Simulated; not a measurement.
**PdPtAu: equation of state with LDA**

The system is PdPtAu.

```xyz
3
Lattice="2.8495 0.0000 0.0000 -1.4248 2.4678 0.0000 0.0000 0.0000 6.9864" Properties=species:S:1:pos:R:3 pbc="T T T"
Au    0.0000    1.6452    0.0206
Pt    1.4248    0.8226    4.6047
Pd    0.0000    0.0000    2.3611
```

The cell comes from a database or a generator and needn't be the stable form of this composition.

```
Program             : unnamed code
Task                : equation of state
Functional          : LDA
Potentials or basis : built-in PAW
Cutoff              : 420 eV
Density cutoff      : 1680 eV
k mesh              : 11 × 11 × 4
Occupations         : fermi-dirac, width 0.05 eV
Spin                : no spin polarisation
```

```json
{"Equilibrium volume": "15.12 Å³/atom (rough: see the caveat)", "Bulk modulus at fixed shape and positions": "242 GPa (rough)"}
```

Energy against volume, from the lowest point:
```
volume (Å³/atom)  energy (meV/atom)
          15.393               0.00
          15.721              13.04
          16.048              34.31
          16.376              62.69
          16.703              97.21
          17.031             137.00
          17.358             181.32
```

All runs of the series together: 20 s on 2 threads of Intel(R) Xeon(R) 6975P-C (Granite Rapids), with other jobs on the host.

Caveat: the minimum lies near or beyond the end of the volumes run; the cell was scaled at fixed shape and fractional positions, which overstates the stiffness of a crystal with free parameters, most of all of layers and chains. The run has no spin-orbit coupling, so splittings on Au, Pt are missing.
